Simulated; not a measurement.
# Zn3Ni: one candidate structure, part 2 of 2

Where does Zn3Ni go from the start given, structure listed in a database for this formula (I4/mmm, No. 139)?

DFT r2SCAN, scalar-relativistic, plane waves, PAW.

### Step 3. Relaxing cell and atoms

The input, input.yaml:

```yaml
crystal:
  lattice:
    - [-1.80655984, 1.80655984, 3.87599979]
    - [1.80655984, -1.80655984, 3.87599979]
    - [1.80655984, 1.80655984, -3.87599979]
  atoms:
    - { symbol: Zn, position: [0.75, 0.25, 0.5] }
    - { symbol: Zn, position: [0.25, 0.75, 0.5] }
    - { symbol: Zn, position: [0.5, 0.5, 0.0] }
    - { symbol: Ni, position: [0.0, 0.0, 0.0] }
basis:
  ecutwfc: 500
kpoints:
  mp_grid: { grid: [18, 18, 18] }
hamiltonian:
  xc: r2scan
scf:
  occupations: { method: gaussian, width: 0.1 }
output:
  forces: true
  stress: true
  eigenvalues: true
relax:
  adjacent_minimum: "off"
  f_tol: 0.01
  max_steps: 80
  cell: { stress_tol: 0.05 }
```

Started as:

```
dft run input.yaml --threads 4 --pin off --max-ram 8192MiB --backend cpu --events-out ev --progress --plain --runs-dir out
```

Log:

```text
Warning: RAYON_NUM_THREADS=4 ignored (pool sized by the plan → 4); use --threads N
Engine: dft, aarch64-unknown-linux-gnu
Pseudopotentials: kind: paw
Pseudopotential: Zn, paw, valence charge 12, recommended cutoff 500 eV (meta_gga), Zn.paw
Pseudopotential: Ni, paw, valence charge 18, recommended cutoff 500 eV (meta_gga), Ni.paw
Functional definition: r2SCAN
  parameter k0 = 0.174
  parameter k1 = 0.065
  parameter a1 = 4.9479
  exchange = r2scan_x(k0 = k0, k1 = k1, a1 = a1)
  correlation = r2scan_c
Crystal: 4 atoms, lattice volume = 50.600 Å³
Basis set: ecut = 500 eV, 1323 PW (Γ), exchange–correlation on 144×144×144 points (64 copies of the dense FFT grid, shifted against one another)
Bands: 33, of which v1, the nominal top of the filled ones, is band 27 counted from 1 (26 counted from 0)
Symmetry: 16 space group operations
Space group: I4/mmm (ITA 139), of the structure as read, at distance tolerance 3.7e-5 Å
k-points: 480 of 5832
Non-local potential: Zn, projectors of the file, l = 0: 2, l = 1: 2, l = 2: 3, l = 3: 1
Non-local potential: Ni, projectors of the file, l = 0: 3, l = 1: 2, l = 2: 3, l = 3: 1
PAW form: soft (Blöchl's): semilocal exchange-correlation on the pseudo side does not see the compensation charge
PAW frozen core: Zn, regenerated for the run's functional (the file was generated under x = pbe(κ = 0.804, μ = 0.2195149727645171), c = pbe(β = 0.06672455060314922))
PAW frozen core: Ni, regenerated for the run's functional (the file was generated under x = pbe(κ = 0.804, μ = 0.2195149727645171), c = pbe(β = 0.06672455060314922))
PAW one-centre angular grid: Zn, 590 points (default); XC on 261 of its mesh's 2673 points in the sphere
PAW one-centre angular grid: Ni, 590 points (default); XC on 160 Gauss nodes
Initial density: superposition of atomic densities (neutral atoms: chi_scale 0, normalization atom), corrected by the library's trained network
Initial wavefunctions: pseudopotential atomic-orbital guess
Functional: x = r2scan, c = r2scan; τ floored in thin density (d = 2e-4 eV/Å³)
SCF iter   1: F=—  HF=-15822.965880 eV  |F-HF|=—  |Δ(HF+E_count)|=         —  Δρ=2.73e-2  dr2=2.28e-1  dr2_τ=4.83e-2  ethr=1.77e-3  ⟨swp⟩=6.0  Hψ=66392  notcnv=0  defer=76
preconditioner: auto → Kerker (q_TF=auto, 2.758 Å⁻¹)  [metal: Δε(μ)=0.006 eV  Ē_g=11.674 eV  σ=0.100 eV  W_gap=0.03  n_scr=14 (ndim 8)  ℏωp=35.4 eV  f_vac=0.000  D(μ)=0.96/eV (n_scr^D=2)]
SCF iter   2: F=—  HF=-15823.011081 eV  |F-HF|=—  |Δ(HF+E_count)|=   4.52e-2  Δρ=1.92e-2  dr2=1.17e-1  dr2_τ=1.28e-3  ethr=4.22e-4  ⟨swp⟩=2.9  Hψ=34469  notcnv=0  defer=642
SCF iter   3: F=—  HF=-15823.002333 eV  |F-HF|=—  |Δ(HF+E_count)|=   8.75e-3  Δρ=1.45e-2  dr2=8.07e-2  dr2_τ=2.24e-4  ethr=2.16e-4  ⟨swp⟩=2.5  Hψ=27173  notcnv=0  defer=642
SCF iter   4: F=—  HF=-15822.995938 eV  |F-HF|=—  |Δ(HF+E_count)|=   6.40e-3  Δρ=6.63e-3  dr2=1.64e-2  dr2_τ=1.15e-4  ethr=1.49e-4  ⟨swp⟩=1.6  Hψ=20139  notcnv=0  defer=641
SCF iter   5: F=—  HF=-15822.993603 eV  |F-HF|=—  |Δ(HF+E_count)|=   2.33e-3  Δρ=1.23e-3  dr2=5.04e-4  dr2_τ=4.76e-6  ethr=3.05e-5  ⟨swp⟩=1.6  Hψ=16227  notcnv=0  defer=641
SCF iter   6: F=—  HF=-15822.993730 eV  |F-HF|=—  |Δ(HF+E_count)|=   1.27e-4  Δρ=9.81e-4  dr2=4.07e-4  dr2_τ=1.41e-6  ethr=9.33e-7  ⟨swp⟩=2.0  Hψ=27275  notcnv=0  defer=641
SCF iter   7: F=—  HF=-15822.993722 eV  |F-HF|=—  |Δ(HF+E_count)|=   7.98e-6  Δρ=7.11e-4  dr2=2.06e-4  dr2_τ=8.23e-7  ethr=7.53e-7  ⟨swp⟩=1.0  Hψ=15199  notcnv=0  defer=641
SCF iter   8: F=—  HF=-15822.993707 eV  |F-HF|=—  |Δ(HF+E_count)|=   1.54e-5  Δρ=1.12e-4  dr2=5.44e-6  dr2_τ=4.11e-8  ethr=3.81e-7  ⟨swp⟩=1.2  Hψ=15294  notcnv=0  defer=641
SCF iter   9: F=—  HF=-15822.993704 eV  |F-HF|=—  |Δ(HF+E_count)|=   2.71e-6  Δρ=4.11e-5  dr2=5.43e-7  dr2_τ=4.78e-9  ethr=1.01e-8  ⟨swp⟩=2.2  Hψ=25879  notcnv=0  defer=641
SCF iter  10: F=-15822.993704 eV  HF=-15822.993704 eV  |F-HF|=1.82e-8  |Δ(HF+E_count)|=   2.92e-7  Δρ=1.82e-5  dr2=9.59e-8  dr2_τ=8.86e-10  ethr=1.85e-10  ⟨swp⟩=8.9  Hψ=99631  notcnv=0
SCF 1 converged in 10 iterations: F = -15822.993704 eV  dr2 = 9.59e-8
relax step   1: F+E_penalty+E_count = -15822.99370370 eV  Δ(F+E_penalty+E_count) = +0.000e0 eV  max|allowed force component| = 1.995e-17 eV/Å  Δτ_max = 0.0000 Å  P = -0.825 GPa  Ω = 50.600 Å³  (10 SCF iters, dr2 threshold 1.00e-7 eV, accepted)
Crystal: 4 atoms, lattice volume = 50.401 Å³
Basis set: ecut = 500 eV, 1307 PW (Γ), exchange–correlation on 144×144×144 points (64 copies of the dense FFT grid, shifted against one another)
Initial density: handed on by an earlier stage of this run
Initial wavefunctions: those handed on with the density
iter 1 solved again at ethr=1.93e-7 eV; its pass at ethr=3.10e-3 eV (dr2=1.04e-4 eV) is discarded
SCF iter   1: F=—  HF=-15822.993965 eV  |F-HF|=—  |Δ(HF+E_count)|=         —  Δρ=5.02e-4  dr2=1.04e-4  dr2_τ=2.27e-4  ethr=1.93e-7  ⟨swp⟩=2.4  Hψ=75083  notcnv=0
preconditioner: auto → Kerker (q_TF=auto, 2.760 Å⁻¹)  [metal: Δε(μ)=0.002 eV  Ē_g=11.532 eV  σ=0.100 eV  W_gap=0.01  n_scr=14 (ndim 8)  ℏωp=35.5 eV  f_vac=0.000  D(μ)=1.04/eV (n_scr^D=10)]
SCF iter   2: F=—  HF=-15822.994519 eV  |F-HF|=—  |Δ(HF+E_count)|=   5.54e-4  Δρ=3.28e-4  dr2=6.31e-5  dr2_τ=2.93e-7  ethr=1.92e-7  ⟨swp⟩=2.0  Hψ=28289  notcnv=0
SCF iter   3: F=—  HF=-15822.994515 eV  |F-HF|=—  |Δ(HF+E_count)|=   4.01e-6  Δρ=4.55e-4  dr2=5.84e-5  dr2_τ=2.87e-7  ethr=1.17e-7  ⟨swp⟩=3.0  Hψ=28874  notcnv=0
SCF iter   4: F=—  HF=-15822.994508 eV  |F-HF|=—  |Δ(HF+E_count)|=   6.51e-6  Δρ=1.04e-4  dr2=1.01e-5  dr2_τ=3.66e-8  ethr=1.08e-7  ⟨swp⟩=2.0  Hψ=18263  notcnv=0
SCF iter   5: F=—  HF=-15822.994507 eV  |F-HF|=—  |Δ(HF+E_count)|=   1.38e-6  Δρ=9.78e-5  dr2=2.66e-6  dr2_τ=2.12e-8  ethr=1.86e-8  ⟨swp⟩=1.7  Hψ=21695  notcnv=0
SCF iter   6: F=-15822.994507 eV  HF=-15822.994507 eV  |F-HF|=1.20e-7  |Δ(HF+E_count)|=   2.73e-7  Δρ=2.54e-5  dr2=1.91e-7  dr2_τ=1.57e-9  ethr=7.41e-10  ⟨swp⟩=4.0  Hψ=76308  notcnv=0
SCF 2 converged in 6 iterations: F = -15822.994507 eV  dr2 = 1.91e-7
relax step   2: F+E_penalty+E_count = -15822.99450693 eV  Δ(F+E_penalty+E_count) = -8.032e-4 eV  max|allowed force component| = 2.255e-17 eV/Å  Δτ_max = 0.0000 Å  P = -0.308 GPa  Ω = 50.401 Å³  energy of the carried Pulay correction = +9.755e-5 eV  (6 SCF iters, dr2 threshold 4.00e-7 eV, accepted)
Crystal: 4 atoms, lattice volume = 50.283 Å³
iter 1 solved again at ethr=7.24e-8 eV; its pass at ethr=3.10e-3 eV (dr2=3.91e-5 eV) is discarded
SCF iter   1: F=—  HF=-15822.994485 eV  |F-HF|=—  |Δ(HF+E_count)|=         —  Δρ=2.99e-4  dr2=3.75e-5  dr2_τ=7.95e-5  ethr=7.24e-8  ⟨swp⟩=2.3  Hψ=72941  notcnv=0
preconditioner: auto → Kerker (q_TF=auto, 2.761 Å⁻¹)  [metal: Δε(μ)=0.002 eV  Ē_g=11.551 eV  σ=0.100 eV  W_gap=0.01  n_scr=14 (ndim 8)  ℏωp=35.5 eV  f_vac=0.000  D(μ)=1.04/eV (n_scr^D=10)]
SCF iter   2: F=—  HF=-15822.994681 eV  |F-HF|=—  |Δ(HF+E_count)|=   1.96e-4  Δρ=2.58e-4  dr2=3.61e-5  dr2_τ=1.29e-7  ethr=6.95e-8  ⟨swp⟩=2.0  Hψ=28364  notcnv=0
SCF iter   3: F=—  HF=-15822.994678 eV  |F-HF|=—  |Δ(HF+E_count)|=   2.43e-6  Δρ=2.61e-4  dr2=1.86e-5  dr2_τ=9.88e-8  ethr=6.68e-8  ⟨swp⟩=2.0  Hψ=18416  notcnv=0
SCF iter   4: F=—  HF=-15822.994676 eV  |F-HF|=—  |Δ(HF+E_count)|=   2.38e-6  Δρ=5.51e-5  dr2=2.72e-6  dr2_τ=2.27e-8  ethr=3.45e-8  ⟨swp⟩=2.0  Hψ=18124  notcnv=0
SCF iter   5: F=—  HF=-15822.994676 eV  |F-HF|=—  |Δ(HF+E_count)|=   3.04e-7  Δρ=7.22e-5  dr2=1.46e-6  dr2_τ=1.19e-8  ethr=5.04e-9  ⟨swp⟩=2.1  Hψ=26976  notcnv=0
SCF iter   6: F=-15822.994676 eV  HF=-15822.994676 eV  |F-HF|=6.04e-8  |Δ(HF+E_count)|=   5.28e-8  Δρ=1.62e-5  dr2=8.20e-8  dr2_τ=4.87e-10  ethr=4.42e-10  ⟨swp⟩=4.0  Hψ=74025  notcnv=0
SCF 3 converged in 6 iterations: F = -15822.994676 eV  dr2 = 8.20e-8
relax step   3: F+E_penalty+E_count = -15822.99467564 eV  Δ(F+E_penalty+E_count) = -1.687e-4 eV  max|allowed force component| = 6.939e-18 eV/Å  Δτ_max = 0.0000 Å  P = +0.005 GPa  Ω = 50.283 Å³  energy of the carried Pulay correction = +1.553e-4 eV  (6 SCF iters, dr2 threshold 2.38e-7 eV, accepted)
Initial wavefunctions: pseudopotential atomic-orbital guess (no wavefunctions were taken with the density)
iter 1 solved again at ethr=2.23e-7 eV; its pass at ethr=3.10e-3 eV (dr2=1.20e-4 eV) is discarded
SCF iter   1: F=—  HF=-15822.994525 eV  |F-HF|=—  |Δ(HF+E_count)|=         —  Δρ=2.23e-5  dr2=1.36e-7  dr2_τ=2.52e-8  ethr=2.23e-7  ⟨swp⟩=3.3  Hψ=109590  notcnv=0
preconditioner: auto → Kerker (q_TF=auto, 2.761 Å⁻¹)  [metal: Δε(μ)=0.002 eV  Ē_g=11.554 eV  σ=0.100 eV  W_gap=0.01  n_scr=14 (ndim 8)  ℏωp=35.5 eV  f_vac=0.000  D(μ)=1.04/eV (n_scr^D=10)]
SCF iter   2: F=—  HF=-15822.994524 eV  |F-HF|=—  |Δ(HF+E_count)|=   6.75e-7  Δρ=1.07e-5  dr2=6.81e-8  dr2_τ=2.82e-9  ethr=2.53e-10  ⟨swp⟩=2.8  Hψ=33429  notcnv=0
SCF iter   3: F=—  HF=-15822.994524 eV  |F-HF|=—  |Δ(HF+E_count)|=   1.29e-8  Δρ=2.37e-5  dr2=1.72e-7  dr2_τ=1.42e-9  ethr=1.26e-10  ⟨swp⟩=2.0  Hψ=28339  notcnv=0
SCF iter   4: F=—  HF=-15822.994524 eV  |F-HF|=—  |Δ(HF+E_count)|=   1.19e-8  Δρ=8.59e-6  dr2=3.41e-8  dr2_τ=1.60e-10  ethr=1.26e-10  ⟨swp⟩=2.0  Hψ=27748  notcnv=0
SCF iter   5: F=—  HF=-15822.994524 eV  |F-HF|=—  |Δ(HF+E_count)|=  9.35e-10  Δρ=5.00e-6  dr2=1.37e-8  dr2_τ=2.68e-11  ethr=6.31e-11  ⟨swp⟩=1.0  Hψ=15840  notcnv=0
SCF iter   6: F=—  HF=-15822.994524 eV  |F-HF|=—  |Δ(HF+E_count)|=  3.58e-10  Δρ=9.78e-7  dr2=3.03e-10  dr2_τ=1.59e-12  ethr=2.54e-11  ⟨swp⟩=1.8  Hψ=20024  notcnv=0
SCF iter   7: F=—  HF=-15822.994524 eV  |F-HF|=—  |Δ(HF+E_count)|=  1.29e-10  Δρ=1.05e-6  dr2=3.95e-10  dr2_τ=1.76e-12  ethr=1.00e-12  ⟨swp⟩=2.5  Hψ=27793  notcnv=0
SCF iter   8: F=-15822.994524 eV  HF=-15822.994524 eV  |F-HF|=4.55e-11  |Δ(HF+E_count)|=  2.00e-11  Δρ=3.02e-7  dr2=3.05e-11  dr2_τ=2.19e-13  ethr=1.00e-12  ⟨swp⟩=4.0  Hψ=76379  notcnv=0
SCF 4 converged in 8 iterations: F = -15822.994524 eV  dr2 = 3.05e-11
relax step   4: F+E_penalty+E_count = -15822.99452407 eV  Δ(F+E_penalty+E_count) = +1.516e-4 eV  max|allowed force component| = 7.806e-18 eV/Å  Δτ_max = 0.0000 Å  P = +0.000 GPa  Ω = 50.283 Å³  stress off target by 3.40e-3 GPa  SCF on the basis re-selected at this cell (its energy is not comparable with the rows above)  (8 SCF iters)
basis re-selected at this cell: Δ(F+E_penalty+E_count) = +1.516e-4 eV, ΔP = -0.004 GPa vs the last step (what re-selecting the basis moved, of the pressure what is left beyond the Pulay correction that the steps carried, after the strain that the cell walked since its last selection, with what the two solves' SCF thresholds leave and, on support functions, any second-order correction that the steps lacked; it is no measure of the basis error at this ecutwfc). This SCF's stress stands 3.40e-3 GPa from its target on what of the cell is left free (relax.cell.stress_tol is 5.00e-2 GPa) and its largest allowed force component is 7.81e-18 eV/Å (relax.f_tol is 1.00e-2 eV/Å): within both
SCF converged after 8 iterations
Free energy (F): -15822.994524 eV
Harris-Foulkes:  -15822.994524 eV  (|F-HF|=4.55e-11)
Internal energy: -15822.989309 eV  (E = F + TS)
E sigma→0 (E₀):  -15822.991917 eV
Entropy (-TS):   -0.005215 eV (-1.304 meV/atom)
Fermi energy:    13.879308 eV
--- Per-component energies (eV) ---
  E_band       = -136.376288
  E_kinetic    = 678.855679
  E_local      = -8157.233706  (includes V_loc(G=0)·N_el)
  E_nonlocal   = 2484.990930
  E_hartree    = 3450.545730
  E_xc         = -454.547902
  E_vxc        = -284.218829  (∫ρ·V_xc dr)
  E_paw        = -7185.850516  (= ΣΔE_a)
  E_vpaw       = -1778.302702  (= ΣTr[D̂ρ^β])
  E_aug_tail   = 0.000059  (compensation charges beyond the density's cutoff)
  E_vtau       = 18.440513  (kinetic-family band-sum trace: ∫τ·v_τ [+ j·A + Jᵃ·Aᵃ] dr)
  E_ewald      = -6638.901658
  E_core_change = -0.847925  (= ΣΔE_core)
  E_smearing   = -0.005215  (= −TS)
  E_closure    = -0.000000  (closes the sum)
  Σ components = -15822.994524   (vs F -15822.994524, Δ=0.00e0)
--- Forces (eV/Å), atoms counted from 1 ---
  atom   1  Zn     0.00000000     0.00000000     0.00000000
  atom   2  Zn    -0.00000000     0.00000000     0.00000000
  atom   3  Zn    -0.00000000     0.00000000     0.00000000
  atom   4  Ni     0.00000000     0.00000000    -0.00000000
  max |Σ_I F_I| component: 2.43e-17 eV/Å
--- Stress (GPa, compression-positive) ---
       -0.001022       0.000000       0.000000
        0.000000      -0.001022      -0.000000
        0.000000       0.000000       0.003397
  P = ⅓ Tr σ = 0.0005 GPa (0.005 kbar)
--- Band table (eV; the first three rows and the last of 480) ---
  k-point 0: bands = ["-92.6307", "-51.5726", "-51.5649", "-51.5649", "2.6288", "5.2552", "5.2836", "5.3236", "5.8472", "5.8472", "6.0025", "6.0025", "6.0206", "6.3369", "6.4755", "6.5730", "6.6923", "6.6923", "6.7444", "7.0765", "11.7109", "11.8161", "11.9704", "11.9704", "12.6213", "12.6442", "17.3930", "17.9236", "17.9236", "18.2110", "18.2110", "19.8283", "19.9743"]
  k-point 1: bands = ["-92.6307", "-51.5726", "-51.5649", "-51.5649", "2.7066", "5.2747", "5.3030", "5.3459", "5.8272", "5.8642", "5.9935", "6.0021", "6.0334", "6.3441", "6.4795", "6.5619", "6.6622", "6.6887", "6.7317", "7.0499", "11.7265", "11.8017", "11.8017", "11.9375", "12.5957", "12.8980", "17.2940", "17.3660", "17.4863", "17.7241", "17.9712", "20.4860", "20.7172"]
  k-point 2: bands = ["-92.6307", "-51.5726", "-51.5650", "-51.5650", "2.9377", "5.3145", "5.3752", "5.4114", "5.7717", "5.9123", "5.9644", "6.0001", "6.0727", "6.3639", "6.4898", "6.5353", "6.5794", "6.6593", "6.6951", "6.9898", "11.5605", "11.7612", "11.7724", "11.8445", "12.4538", "13.4554", "16.2532", "16.8014", "16.8160", "17.1039", "17.7455", "21.8061", "22.1013"]
  k-point 479: bands = ["-92.6307", "-51.5727", "-51.5649", "-51.5649", "4.5346", "5.0297", "5.3940", "5.4027", "5.4027", "5.4497", "5.5417", "6.2296", "6.5093", "6.5174", "6.5174", "6.7375", "6.7470", "6.8246", "6.8246", "6.9194", "7.0763", "11.8686", "12.3184", "12.4848", "12.4848", "12.6265", "14.0218", "14.0218", "19.0194", "19.2222", "24.3533", "24.4748", "24.4748"]
--- Relaxed structure (3 steps of the walk, 3 accepted, 1 SCFs on fresh bases) ---
  F+E_penalty+E_count = -15822.99452407 eV   max|allowed force component| = 7.806e-18 eV/Å   (the final SCF, on the basis selected at the relaxed cell)
  cell:  # Å, volume = 50.2830 Å³
    - [-1.8031123524057013, 1.8031123524057013, 3.866476566006306]
    - [1.8031123524057013, -1.8031123524057013, 3.866476566006306]
    - [1.8031123524057013, 1.8031123524057013, -3.866476566006306]
  atoms:
    - { symbol: Zn, position: [0.7499999999999999, 0.25, 0.49999999999999994] }
    - { symbol: Zn, position: [0.25, 0.7499999999999999, 0.49999999999999994] }
    - { symbol: Zn, position: [0.49999999999999994, 0.49999999999999994, -3.743046961202365e-34] }
    - { symbol: Ni, position: [-9.149152817050623e-35, 3.017801309830541e-34, 1.6548121832550208e-34] }
```

It took 2.1 min on 4 threads of Arm Neoverse V1, shared host; peak memory 1.2 GiB.

Relaxation path:

```
step  energy from step 1 (eV/cell)  largest force component (eV/Å)  pressure (GPa)  volume (Å³)
   1                        0.0000                          0.0000           -0.83        50.60
   2                       -0.0008                          0.0000           -0.31        50.40
   3                       -0.0010                          0.0000            0.00        50.28
   4                       -0.0008                          0.0000            0.00        50.28
```

Step 1 is the start. Step 4 repeats the geometry before it on a plane-wave basis chosen anew for that cell, so its energy need not be comparable with the rows above.

Lengths and angles in the start's conventional setting:

|  | before | after | change |
| --- | --- | --- | --- |
| a (Å) | 3.613 | 3.606 | -0.2 % |
| b (Å) | 3.613 | 3.606 | -0.2 % |
| c (Å) | 7.752 | 7.733 | -0.2 % |
| volume (Å³/atom) | 12.65 | 12.57 | -0.6 % |
| shortest distance (Å) | 2.555 | 2.550 | -0.2 % |
| space group (0.01 Å) | I4/mmm | I4/mmm | same |

The run keeps the 16 symmetry operations of the start, so it could not have lowered the symmetry.

### Step 4. Results

The summary covers parts 1 to 2. Changes of volume or cell count from the first structure of part 1.

Formation energies count from the elements, computed with the same settings in runs not shown here.

```
                          quantity                                                                      value
               cell (conventional)  a = 3.606 Å, b = 3.606 Å, c = 7.733 Å, α = 90.00°, β = 90.00°, γ = 90.00°
                       space group                                                           I4/mmm (No. 139)
                            volume                                                              12.57 Å³/atom
                   gap on the mesh                                                               none (metal)
formation energy from the elements                                                             -0.173 eV/atom
```

The space group stayed I4/mmm, and from the first guess the volume went from 12.65 to 12.57 Å³/atom. With -0.17 eV/atom it lies under the elements, which doesn't yet make it stable against other compounds of them. A spin-polarised run here lost its starting moments, which speaks against magnetism, though one start doesn't rule it out.
